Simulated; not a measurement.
# AlFH₃NO₂Si: inputs that go wrong

Aim: try 3 inputs for AlFH₃NO₂Si as typed, read how each ends, and find what has to change.

Computed with an electronic-structure code, Gaussian basis. Level: the settings change from run to run.

## Step 1: The relaxed structure

The structure was relaxed beforehand with PBE0-D4 in a triple-zeta def2 set.

SMILES `O[Si]1(O)[NH][Al]1[F]`, 9 atoms, charge 0, spin multiplicity 1.

Atoms are counted from 1 here; the program's logs count them from 0.

Bond lengths: O1–Si2 1.645 Å, O1–H7 0.959 Å, Si2–O3 1.635 Å, Si2–N4 1.731 Å, Si2–Al5 2.295 Å, O3–H8 0.960 Å, N4–Al5 1.789 Å, N4–H9 1.013 Å, Al5–F6 1.646 Å. Angles: Si2–O1–H7 116.5°, O1–Si2–O3 102.6°, O1–Si2–N4 119.8°, O1–Si2–Al5 130.2°, O3–Si2–N4 115.2°, O3–Si2–Al5 126.3°, N4–Si2–Al5 50.4°, Si2–O3–H8 115.5°, Si2–N4–Al5 81.3°, Si2–N4–H9 130.0°, Al5–N4–H9 148.4°, Si2–Al5–N4 48.2°, Si2–Al5–F6 177.9°, N4–Al5–F6 133.8°.

## Step 2: Input 1

Contents of in.yaml:

```yaml
crystal:
  periodic: [false, false, false]
  atoms:
    - {symbol: O, position_ang: [0.630571, -0.956037, 1.557894]}
    - {symbol: Si, position_ang: [0.464171, -0.227098, 0.092382]}
    - {symbol: O, position_ang: [1.426456, -1.135026, -0.868522]}
    - {symbol: N, position_ang: [-1.117154, 0.089955, -0.537401]}
    - {symbol: Al, position_ang: [-0.514099, 1.772730, -0.463200]}
    - {symbol: F, position_ang: [-1.160883, 3.233123, -0.859746]}
    - {symbol: H, position_ang: [0.178306, -0.542011, 2.294666]}
    - {symbol: H, position_ang: [2.027027, -1.728105, -0.411003]}
    - {symbol: H, position_ang: [-1.845894, -0.553930, -0.822172]}
basis:
  gaussian: {orbitals: def2-TZVPD}
hamiltonian: {xc: {name: M06-2X}, dispersion: d3bjatm}
```

Started as:

```
$ dft run in.yaml --threads 4 --pin off --events-out ev --progress --plain --max-ram 10444MiB
```

The program printed:

```text
Error: YAML parse error: error: line 15 column 19: hamiltonian.xc: no functional is named "M06-2X"; the names, which are not case-sensitive, are SVWN5, SPW92, PBE, PBE0, PBEsol, revPBE, revPBE0, RPBE, rPW86-PBE, HSE06, wPBEh, LC-wPBE, HISS, HF, BLYP, B3LYP, B3LYP5, BHLYP, CAM-B3LYP, r2SCAN, r2SCANh, r2SCAN0, r2SCAN50, B97, wB97, wB97X, wB97X-V, B97M-V, wB97M-V, B2PLYP, B2GP-PLYP, PBE0-DH, PBE-QIDH
  --> <input>:15:19
   |
13 | basis:
14 |   gaussian: {orbitals: def2-TZVPD}
15 | hamiltonian: {xc: {name: M06-2X}, dispersion: d3bjatm}
   |                   ^ hamiltonian.xc: no functional is named "M06-2X"; the names, which are not case-sensitive, are SVWN5, SPW92, PBE, PBE0, PBEsol, revPBE, revPBE0, RPBE, rPW86-PBE, HSE06, wPBEh, LC-wPBE, HISS, HF, BLYP, B3LYP, B3LYP5, BHLYP, CAM-B3LYP, r2SCAN, r2SCANh, r2SCAN0, r2SCAN50, B97, wB97, wB97X, wB97X-V, B97M-V, wB97M-V, B2PLYP, B2GP-PLYP, PBE0-DH, PBE-QIDH
```

It took 0.05 s on 4 threads of INTEL XEON PLATINUM 8581C at 2.10GHz, shared host.

What is wrong: Refused before any calculation. The method's name isn't one that the program takes here. To mend it, name a functional that the program knows.

## Step 3: Input 2

Contents of in.yaml:

```yaml
crystal:
  periodic: [false, false, false]
  atoms:
    - {symbol: O, position_ang: [0.805931, -1.108896, 1.523091]}
    - {symbol: Si, position_ang: [0.325492, -0.044210, 0.029959]}
    - {symbol: O, position_ang: [1.459780, -1.065585, -0.879571]}
    - {symbol: N, position_ang: [-1.371987, -0.080114, -0.300807]}
    - {symbol: Al, position_ang: [-0.732911, 1.680416, -0.249695]}
    - {symbol: F, position_ang: [-1.357545, 3.340932, -0.622143]}
    - {symbol: H, position_ang: [0.256045, -0.507019, 2.242775]}
    - {symbol: H, position_ang: [2.124479, -1.731202, -0.212054]}
    - {symbol: H, position_ang: [-1.750663, -0.690053, -0.906980]}
basis:
  gaussian: {orbitals: "6-31G*"}
magnetization: {spin_polarized: true, initial_magnetization: 2}
hamiltonian: {xc: {name: PBE}, dispersion: d4, pseudopotentials: {relativity: none}}
relax: {f_tol: 0.001, max_steps: 2}
output: {forces: true}
```

Same command.

The program printed:

```text
Functional definition: PBE
  name "PBE"
  cite "Perdew, Burke & Ernzerhof, Phys. Rev. Lett. 77, 3865 (1996) doi:10.1103/PhysRevLett.77.3865"
  parent pbe
  parameter kappa = 0.804
  parameter beta = 0.06672455060314922
  exchange = pbe_x(kappa = kappa, mu = beta*pi^2/3)
  correlation = pbe_c(beta = beta)
1116 factors; their error is unknown
mean field evaluation 1: about -22786.1558 eV, gradient 7.0e1 eV
mean field evaluation 2: about -22631.2204 eV, gradient 1.8e2 eV
mean field evaluation 4: about -22799.6086 eV, gradient 3.6e1 eV
mean field evaluation 8: about -22804.6702 eV, gradient 1.1e1 eV
mean field evaluation 16: about -22805.2456 eV, gradient 4.7e-2 eV
mean field evaluation 32: about -22802.2881 eV, gradient 1.3e1 eV
mean field evaluation 64: about -22804.6196 eV, gradient 1.0e-1 eV
mean field -22805.24562200 eV, -838.0773186577 hartree, gradient 1.7e-5 eV, S^2 2.003460; 8 other end points of the search recorded, 0 dependent functions left out
the calculation of the forces begins
reference -22805.24566820 eV, -838.0773203557 hartree; 32, 30 occupied and 72, 74 virtual orbitals, 1116 factors
relax step   1: F+E_penalty+E_count = -22805.46113732 eV  Δ(F+E_penalty+E_count) = +0.000e0 eV  max|allowed force component| = 7.787e0 eV/Å  Δτ_max = 0.0000 Å  (214 SCF iters, accepted)
these checks for a lower state are left out or cut short: starts, cluster_reference, orbital_swaps, neighbouring_geometries, increment
1116 factors; their error is unknown
mean field -22807.87186646 eV, -838.1738313615 hartree, gradient 2.0e-5 eV, S^2 2.003942; 0 other end points of the search recorded, 0 dependent functions left out
the calculation of the forces begins
reference -22807.87191324 eV, -838.1738330806 hartree; 32, 30 occupied and 72, 74 virtual orbitals, 1116 factors
relax step   2: F+E_penalty+E_count = -22808.08280712 eV  Δ(F+E_penalty+E_count) = -2.622e0 eV  max|allowed force component| = 4.590e0 eV/Å  Δτ_max = 0.1901 Å  (46 SCF iters, accepted)
Error: geometry relaxation did not converge after 2 steps: max|allowed force component| = 4.59e0 eV/Å (threshold 1.0e-3). Raise `relax.max_steps` over both its present limit and 2, loosen `relax.f_tol`, or start from a geometry closer to equilibrium. Where this run's directory can be resumed (`checkpoint.write`), a resume goes on for up to `relax.max_steps` more
```

Wall time 4.7 s (4 threads of INTEL XEON PLATINUM 8581C at 2.10GHz, shared host).

**Diagnosis.** It stopped unconverged. The relaxation is allowed too few steps for its threshold. The start was also shaken off the relaxed geometry, so there is far to go. It also asks for charge 0 and multiplicity 3, another species or state than the molecule above. Its coordinates are also moved off the relaxed structure (shortest distance 0.94 Å, against 0.96 Å), and have to be restored too. To mend it, raise relax.max_steps, and set charge and spin to those of the species named.

## Step 4: Input 3

Contents of in.yaml:

```yaml
crystal:
  periodic: [false, false, false]
  atoms:
    - {symbol: O, position_ang: [0.630571, -0.956037, 1.557894]}
    - {symbol: Si, position_ang: [0.464171, -0.227098, 0.092382]}
    - {symbol: O, position_ang: [1.426456, -1.135026, -0.868522]}
    - {symbol: N, position_ang: [-1.117154, 0.089955, -0.537401]}
    - {symbol: Al, position_ang: [-0.514099, 1.772730, -0.463200]}
    - {symbol: F, position_ang: [-1.160883, 3.233123, -0.859746]}
    - {symbol: H, position_ang: [0.178306, -0.542011, 2.294666]}
    - {symbol: H, position_ang: [2.027027, -1.728105, -0.411003]}
    - {symbol: H, position_ang: [-1.845894, -0.553930, -0.822172]}
basis:
  gaussian: {orbitals: cc-pVTZ}
hamiltonian: {xc: {name: HF}}
correlation: {active_space: {window: {electrons: 3, orbitals: 2}}}
scf: {lower_state_search: light}
output: {forces: true}
```

Launched as before.

The program printed:

```text
Functional definition: HF
  name "HF"
  cite "Fock, Z. Phys. 61, 126 (1930) doi:10.1007/BF01340294"
  parent pbe
  exchange = exact_x
  correlation = 0
1390 factors; integrals over basis functions are off by at most 9.0e-4 eV
mean field evaluation 1: about -22756.0442 eV, gradient 6.4e1 eV
mean field evaluation 2: about -22756.3144 eV, gradient 6.4e1 eV
mean field evaluation 4: about -22763.7500 eV, gradient 3.7e0 eV
mean field evaluation 8: about -22763.8550 eV, gradient 5.1e-1 eV
mean field evaluation 16: about -22763.8565 eV, gradient 2.0e-6 eV
mean field -22763.85650793 eV, -836.5562967703 hartree, gradient 2.0e-6 eV, S^2 0.000000; 0 other end points of the search recorded, 0 dependent functions left out
reference -22763.85650793 eV, -836.5562967703 hartree; 31, 31 occupied and 199, 199 virtual orbitals, 1390 factors
Error: 3 electrons in 2 orbitals form no window around the highest filled level of the reference
```

Wall time 1.8 s (4 threads of INTEL XEON PLATINUM 8581C at 2.10GHz, shared host); peak memory 0.55 GiB.

Diagnosis: It ended in an error. The active space doesn't fit the electrons. Cure: choose a window whose electrons and orbitals fit the reference.

## Step 5: How the tries ended

```
input              level                ended                                                      cause    time
    1  M06-2X/def2-TZVPD              refused    the method's name isn't one that the program takes here  0.05 s
    2         PBE/6-31G*        not converged  the relaxation is allowed too few steps for its threshold   4.7 s
    3         HF/cc-pVTZ  stopped by an error                 the active space doesn't fit the electrons   1.8 s
```

In words: 1 refused, 1 not converged, 1 stopped by an error. A refusal costs next to no computing time.

Hardware used for the timed runs behind this: 4 threads of Intel Xeon Platinum 8581C. The machines were shared with other jobs. The program was a development build.
